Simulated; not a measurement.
# Ti3Ag (P4/mmm): further runs

The runs below take Ti3Ag through relaxation of the atoms, with PBEsol.

Program: an electronic-structure code. These are calculated values, not measurements. Logs are shortened: lines on timing, memory, paths and dates and some standing lists are left out, and cuts for length are marked.

## Step 1: The crystal as given

Symmetry: P4/mmm, No. 123, tetragonal system. Conventional cell: a = 4.187 Å, b = 4.187 Å, c = 3.792 Å, α = 90.00°, β = 90.00°, γ = 90.00°. Around Ag (site symmetry 4/mmm) lie 12 Ti at 2.82 to 2.96 Å. Ti (site symmetry 4/mmm) is surrounded by 8 Ti at 2.82 Å and 4 Ag at 2.96 Å. Ti (site symmetry mmm) is surrounded by 4 Ag at 2.82 Å and 8 Ti at 2.82 to 2.96 Å.

## Step 2: Relaxation of the atoms, PBEsol, 16.62 Å³/atom

File input.yaml:

```yaml
crystal:
  lattice:
    - [4.187, 0.0, 0.0]
    - [0.0, 4.187, 0.0]
    - [0.0, 0.0, 3.792]
  atoms:
    - { symbol: Ag, position: [0.0, 0.0, 0.0] }
    - { symbol: Ti, position: [0.5, 0.5, 0.0] }
    - { symbol: Ti, position: [0.5, 0.0, 0.5] }
    - { symbol: Ti, position: [0.0, 0.5, 0.5] }
hamiltonian:
  xc: pbesol
  pseudopotentials: { kind: paw }
kpoints:
  mp_grid: { grid: [6, 6, 6] }
scf:
  occupations: { method: fermi_dirac, width: 0.05 }
output:
  forces: true
  stress: true
  eigenvalues: true
relax:
  f_tol: 0.01
  max_steps: 40
```

Potentials or basis: built-in PAW.

Started as:

```
$ dft run input.yaml --threads 2 --pin off --max-ram 5632MiB --backend cpu --events-out ev --progress --plain --runs-dir out
```

Log:

```text
Warning: output.stress: scf.convergence.dr2_threshold = 1e-7 eV (the SCF's general default) is looser than the 4e-10 eV advised for a printed stress (1e-10 eV for each atom of the cell: 4). What an SCF threshold leaves in a stress goes as its square root, and in the free energy as the threshold itself, and one threshold admits the most on a small cell: of the crystals measured, under no hybrid functional and no lock of the moments, on runs that ended without the residual-converged pass, on stresses that held no estimate of that error, the worst erred by over 100 MPa in a component at 1e-7 eV an atom and by under 5 at 1e-10. Every solve of this run answers to scf.convergence.dr2_threshold, and the tensor of one is reported: a single SCF on the reported geometry and on this run's grids (its basis.xc_grid and basis.ecutrho_ratio typed), with scf.convergence.dr2_threshold at 4e-10 eV or tighter, prints it and tightens no other solve. Else set scf.convergence.dr2_threshold to 4e-10 eV or tighter. The threshold is an SCF's pass mark: one that does not reach it within its budget of iterations ends unconverged, or closes short of it on a stop that the run arms, and scf.convergence.dr2_threshold's page says what that costs each kind of run
Warning: RAYON_NUM_THREADS=2 ignored (pool sized by the plan → 2); use --threads N
Engine: dft, aarch64-unknown-linux-gnu
Pseudopotentials: kind: paw
Pseudopotential: Ag, paw, valence charge 19, recommended cutoff 420 eV (normal), Ag.paw
Pseudopotential: Ti, paw, valence charge 12, recommended cutoff 420 eV (normal), Ti.paw
Functional definition: PBEsol
  exchange = pbesol_x
  correlation = pbesol_c
Crystal: 4 atoms, lattice volume = 66.477 Å³
Basis set: ecut = 420 eV, 1309 PW (Γ), exchange–correlation on 60×60×54 points (8 copies of the dense FFT grid, shifted against one another)
Bands: 33, of which v1, the nominal top of the filled ones, is band 28 counted from 1 (27 counted from 0)
Symmetry: 16 space group operations
Space group: P4/mmm (ITA 123), of the structure as read, at distance tolerance 4.1e-5 Å
k-points: 40 of 216
Non-local potential: Ag, projectors of the file, l = 0: 3, l = 1: 2, l = 2: 2, l = 3: 1
Non-local potential: Ti, projectors of the file, l = 0: 3, l = 1: 2, l = 2: 3, l = 3: 1
PAW form: soft (Blöchl's): semilocal exchange-correlation on the pseudo side does not see the compensation charge
PAW frozen core: Ag, regenerated for the run's functional, and the local potential with it (the file was generated under x = pbe(κ = 0.804, μ = 0.2195149727645171), c = pbe(β = 0.06672455060314922))
PAW frozen core: Ti, regenerated for the run's functional, and the local potential with it (the file was generated under x = pbe(κ = 0.804, μ = 0.2195149727645171), c = pbe(β = 0.06672455060314922))
PAW one-centre angular grid: Ag, 590 points (default); XC on 64 Gauss nodes
PAW one-centre angular grid: Ti, 590 points (default); XC on 64 Gauss nodes
Initial density: superposition of atomic densities (neutral atoms: chi_scale 0, normalization atom), corrected by the library's trained network
Initial wavefunctions: pseudopotential atomic-orbital guess
Functional: x = pbesol(κ = 0.804, μ = 0.12345679012345678), c = pbesol(β = 0.046)
SCF iter   1: F=—  HF=-14943.675879 eV  |F-HF|=—  |Δ(HF+E_count)|=         —  Δρ=9.87e-3  dr2=6.81e-2  ethr=1.77e-3  ⟨swp⟩=3.2  Hψ=3993  notcnv=0
preconditioner: auto → Kerker (q_TF=auto, 2.643 Å⁻¹)  [metal: Δε(μ)=0.028 eV  Ē_g=4.300 eV  σ=0.050 eV  W_gap=0.14  n_scr=18 (ndim 8)  ℏωp=21.8 eV  f_vac=0.000  D(μ)=6.89/eV (n_scr^D=84)]
SCF iter   2: F=—  HF=-14943.662741 eV  |F-HF|=—  |Δ(HF+E_count)|=   1.31e-2  Δρ=3.54e-3  dr2=8.51e-3  ethr=1.24e-4  ⟨swp⟩=2.0  Hψ=2279  notcnv=0  defer=1
SCF iter   3: F=—  HF=-14943.660877 eV  |F-HF|=—  |Δ(HF+E_count)|=   1.86e-3  Δρ=8.96e-4  dr2=3.93e-4  ethr=1.55e-5  ⟨swp⟩=2.0  Hψ=1958  notcnv=0  defer=1
SCF iter   4: F=—  HF=-14943.660819 eV  |F-HF|=—  |Δ(HF+E_count)|=   5.81e-5  Δρ=2.51e-4  dr2=3.77e-5  ethr=7.14e-7  ⟨swp⟩=2.2  Hψ=1762  notcnv=0  defer=1
SCF iter   5: F=—  HF=-14943.660724 eV  |F-HF|=—  |Δ(HF+E_count)|=   9.52e-5  Δρ=6.31e-5  dr2=3.02e-6  ethr=6.85e-8  ⟨swp⟩=2.9  Hψ=2473  notcnv=0  defer=1
SCF iter   6: F=-14943.660723 eV  HF=-14943.660723 eV  |F-HF|=3.67e-8  |Δ(HF+E_count)|=   6.48e-7  Δρ=1.17e-5  dr2=8.29e-8  ethr=1.82e-10  ⟨swp⟩=3.4  Hψ=5188  notcnv=0
the search or the solves at the SCF's close seem to have found levels that the self-consistency loop had missed (the run counts 1). By its estimate they hold under 1e-12 electrons; where the run keeps them, the occupations were computed again with them
SCF 1 converged in 6 iterations: F = -14943.660723 eV  dr2 = 8.29e-8
relax step   1: F+E_penalty+E_count = -14943.66072319 eV  Δ(F+E_penalty+E_count) = +0.000e0 eV  max|allowed force component| = 3.382e-29 eV/Å  Δτ_max = 0.0000 Å  (6 SCF iters, accepted)
SCF converged after 6 iterations
Free energy (F): -14943.660723 eV
Harris-Foulkes:  -14943.660723 eV  (|F-HF|=3.67e-8)
Internal energy: -14943.602193 eV  (E = F + TS)
E sigma→0 (E₀):  -14943.631458 eV
Entropy (-TS):   -0.058530 eV (-14.632 meV/atom)
Fermi energy:    14.877519 eV
--- Per-component energies (eV) ---
  E_band       = -702.359033
  E_kinetic    = 1344.740898
  E_local      = -4792.104642  (includes V_loc(G=0)·N_el)
  E_nonlocal   = 107.822812
  E_hartree    = 2078.016824
  E_xc         = -475.477740
  E_vxc        = -601.171317  (∫ρ·V_xc dr)
  E_paw        = -6898.850643  (= ΣΔE_a)
  E_vpaw       = -917.688285  (= ΣTr[D̂ρ^β])
  E_aug_tail   = 0.000644  (compensation charges beyond the density's cutoff)
  E_ewald      = -6308.491238
  E_core_change = 0.740892  (= ΣΔE_core)
  E_smearing   = -0.058530  (= −TS)
  E_closure    = 0.000000  (closes the sum)
  Σ components = -14943.660723   (vs F -14943.660723, Δ=0.00e0)
--- Forces (eV/Å), atoms counted from 1 ---
  atom   1  Ag     0.00000000     0.00000000     0.00000000
  atom   2  Ti     0.00000000     0.00000000     0.00000000
  atom   3  Ti     0.00000000     0.00000000     0.00000000
  atom   4  Ti     0.00000000     0.00000000     0.00000000
  max |Σ_I F_I| component: 9.19e-29 eV/Å
--- Stress (GPa, compression-positive) ---
       -2.595812       0.000000       0.000000
        0.000000      -2.595812       0.000000
        0.000000       0.000000       1.118902
  P = ⅓ Tr σ = -1.3576 GPa (-13.576 kbar)
--- Band table (eV; the first three rows and the last of 40) ---
  k-point 0: bands = ["-77.7109", "-41.5596", "-41.4653", "-41.2838", "-41.1699", "-41.1648", "-41.1648", "-18.1082", "-18.1082", "-18.0631", "-17.8607", "-17.8200", "-17.8200", "-17.5388", "-17.5388", "-17.4589", "8.0599", "9.1194", "9.2068", "9.5834", "9.5843", "9.5843", "11.9693", "14.3540", "14.3540", "14.3884", "14.5459", "15.0079", "16.8161", "16.8161", "17.2508", "17.2508", "17.3336"]
  k-point 1: bands = ["-77.7109", "-41.5565", "-41.4649", "-41.2907", "-41.1661", "-41.1647", "-41.1647", "-18.0859", "-18.0859", "-18.0429", "-17.8672", "-17.8149", "-17.8149", "-17.5677", "-17.5677", "-17.4946", "8.4055", "9.2776", "9.2979", "9.6252", "9.6252", "9.6291", "12.1705", "14.3593", "14.3593", "14.3729", "14.6676", "14.7341", "15.9748", "15.9748", "17.2058", "17.5836", "17.5836"]
  k-point 2: bands = ["-77.7108", "-41.5500", "-41.4643", "-41.3037", "-41.1646", "-41.1646", "-41.1596", "-18.0360", "-18.0360", "-17.9921", "-17.8802", "-17.7928", "-17.7928", "-17.6428", "-17.6428", "-17.5765", "9.2067", "9.4814", "9.7142", "9.7142", "9.7242", "9.8198", "12.4636", "13.5847", "14.2248", "14.2248", "14.3370", "15.2551", "15.5328", "15.5328", "16.7927", "16.9589", "17.0268"]
  k-point 39: bands = ["-77.7108", "-41.4973", "-41.4973", "-41.3091", "-41.1724", "-41.1652", "-41.1652", "-18.2090", "-18.1007", "-18.1007", "-18.0816", "-17.7463", "-17.6496", "-17.5625", "-17.5625", "-17.3954", "9.2661", "9.2661", "9.3496", "9.9761", "10.1847", "11.2094", "13.6459", "13.6459", "14.0813", "15.0013", "15.1173", "15.1173", "15.1644", "15.7537", "15.8347", "15.8347", "17.1507"]
--- Relaxed structure (1 steps of the walk, 1 accepted, 0 SCFs on fresh bases) ---
  F+E_penalty+E_count = -14943.66072319 eV   max|allowed force component| = 3.382e-29 eV/Å
  atoms:
    - { symbol: Ag, position: [0.0, 0.0, 0.0] }
    - { symbol: Ti, position: [0.5, 0.5, 0.0] }
    - { symbol: Ti, position: [0.5, 0.0, 0.5] }
    - { symbol: Ti, position: [0.0, 0.5, 0.5] }
```

It took 2.9 s on 2 threads of Arm Neoverse V1, shared host; peak memory 0.39 GiB.

Results:

- Free energy: -14943.6607 eV
- Pressure after relaxing: -1.4 GPa
- Band gap on the k mesh: none (metal or under the smearing width)

Caveat: the relaxation stopped at its first step, so nothing moved; the PAW data sets come from PBE, with cores solved anew for the run's functional, which leaves a small shift of forces and pressure; the thresholds are loose for stress.

## Step 3: Relaxation of the atoms, PBEsol, 16.97 Å³/atom

input.yaml, as its differences from that of step 2:

```diff
@@ -4,3 +4,3 @@
     - [0.0, 4.187, 0.0]
-    - [0.0, 0.0, 3.792]
+    - [0.0, 0.0, 3.871]
   atoms:
```

Potentials or basis: built-in PAW.

Started as:

```
$ dft run input.yaml --threads 2 --pin off --max-ram 5632MiB --backend cpu --events-out ev --progress --plain --runs-dir out
```

Run time: 2.9 s. Hardware: 2 threads of Arm Neoverse V1, shared host; peak memory 0.39 GiB.

Results (log left out):

| Item | Value |
| --- | --- |
| Free energy | -14943.6583 eV |
| Pressure after relaxing | -3.7 GPa |
| Band gap on the k mesh | none (metal or under the smearing width) |

Caveat: the relaxation stopped at its first step, so nothing moved; the PAW data sets come from PBE, with cores solved anew for the run's functional, which leaves a small shift of forces and pressure; the thresholds are loose for stress.
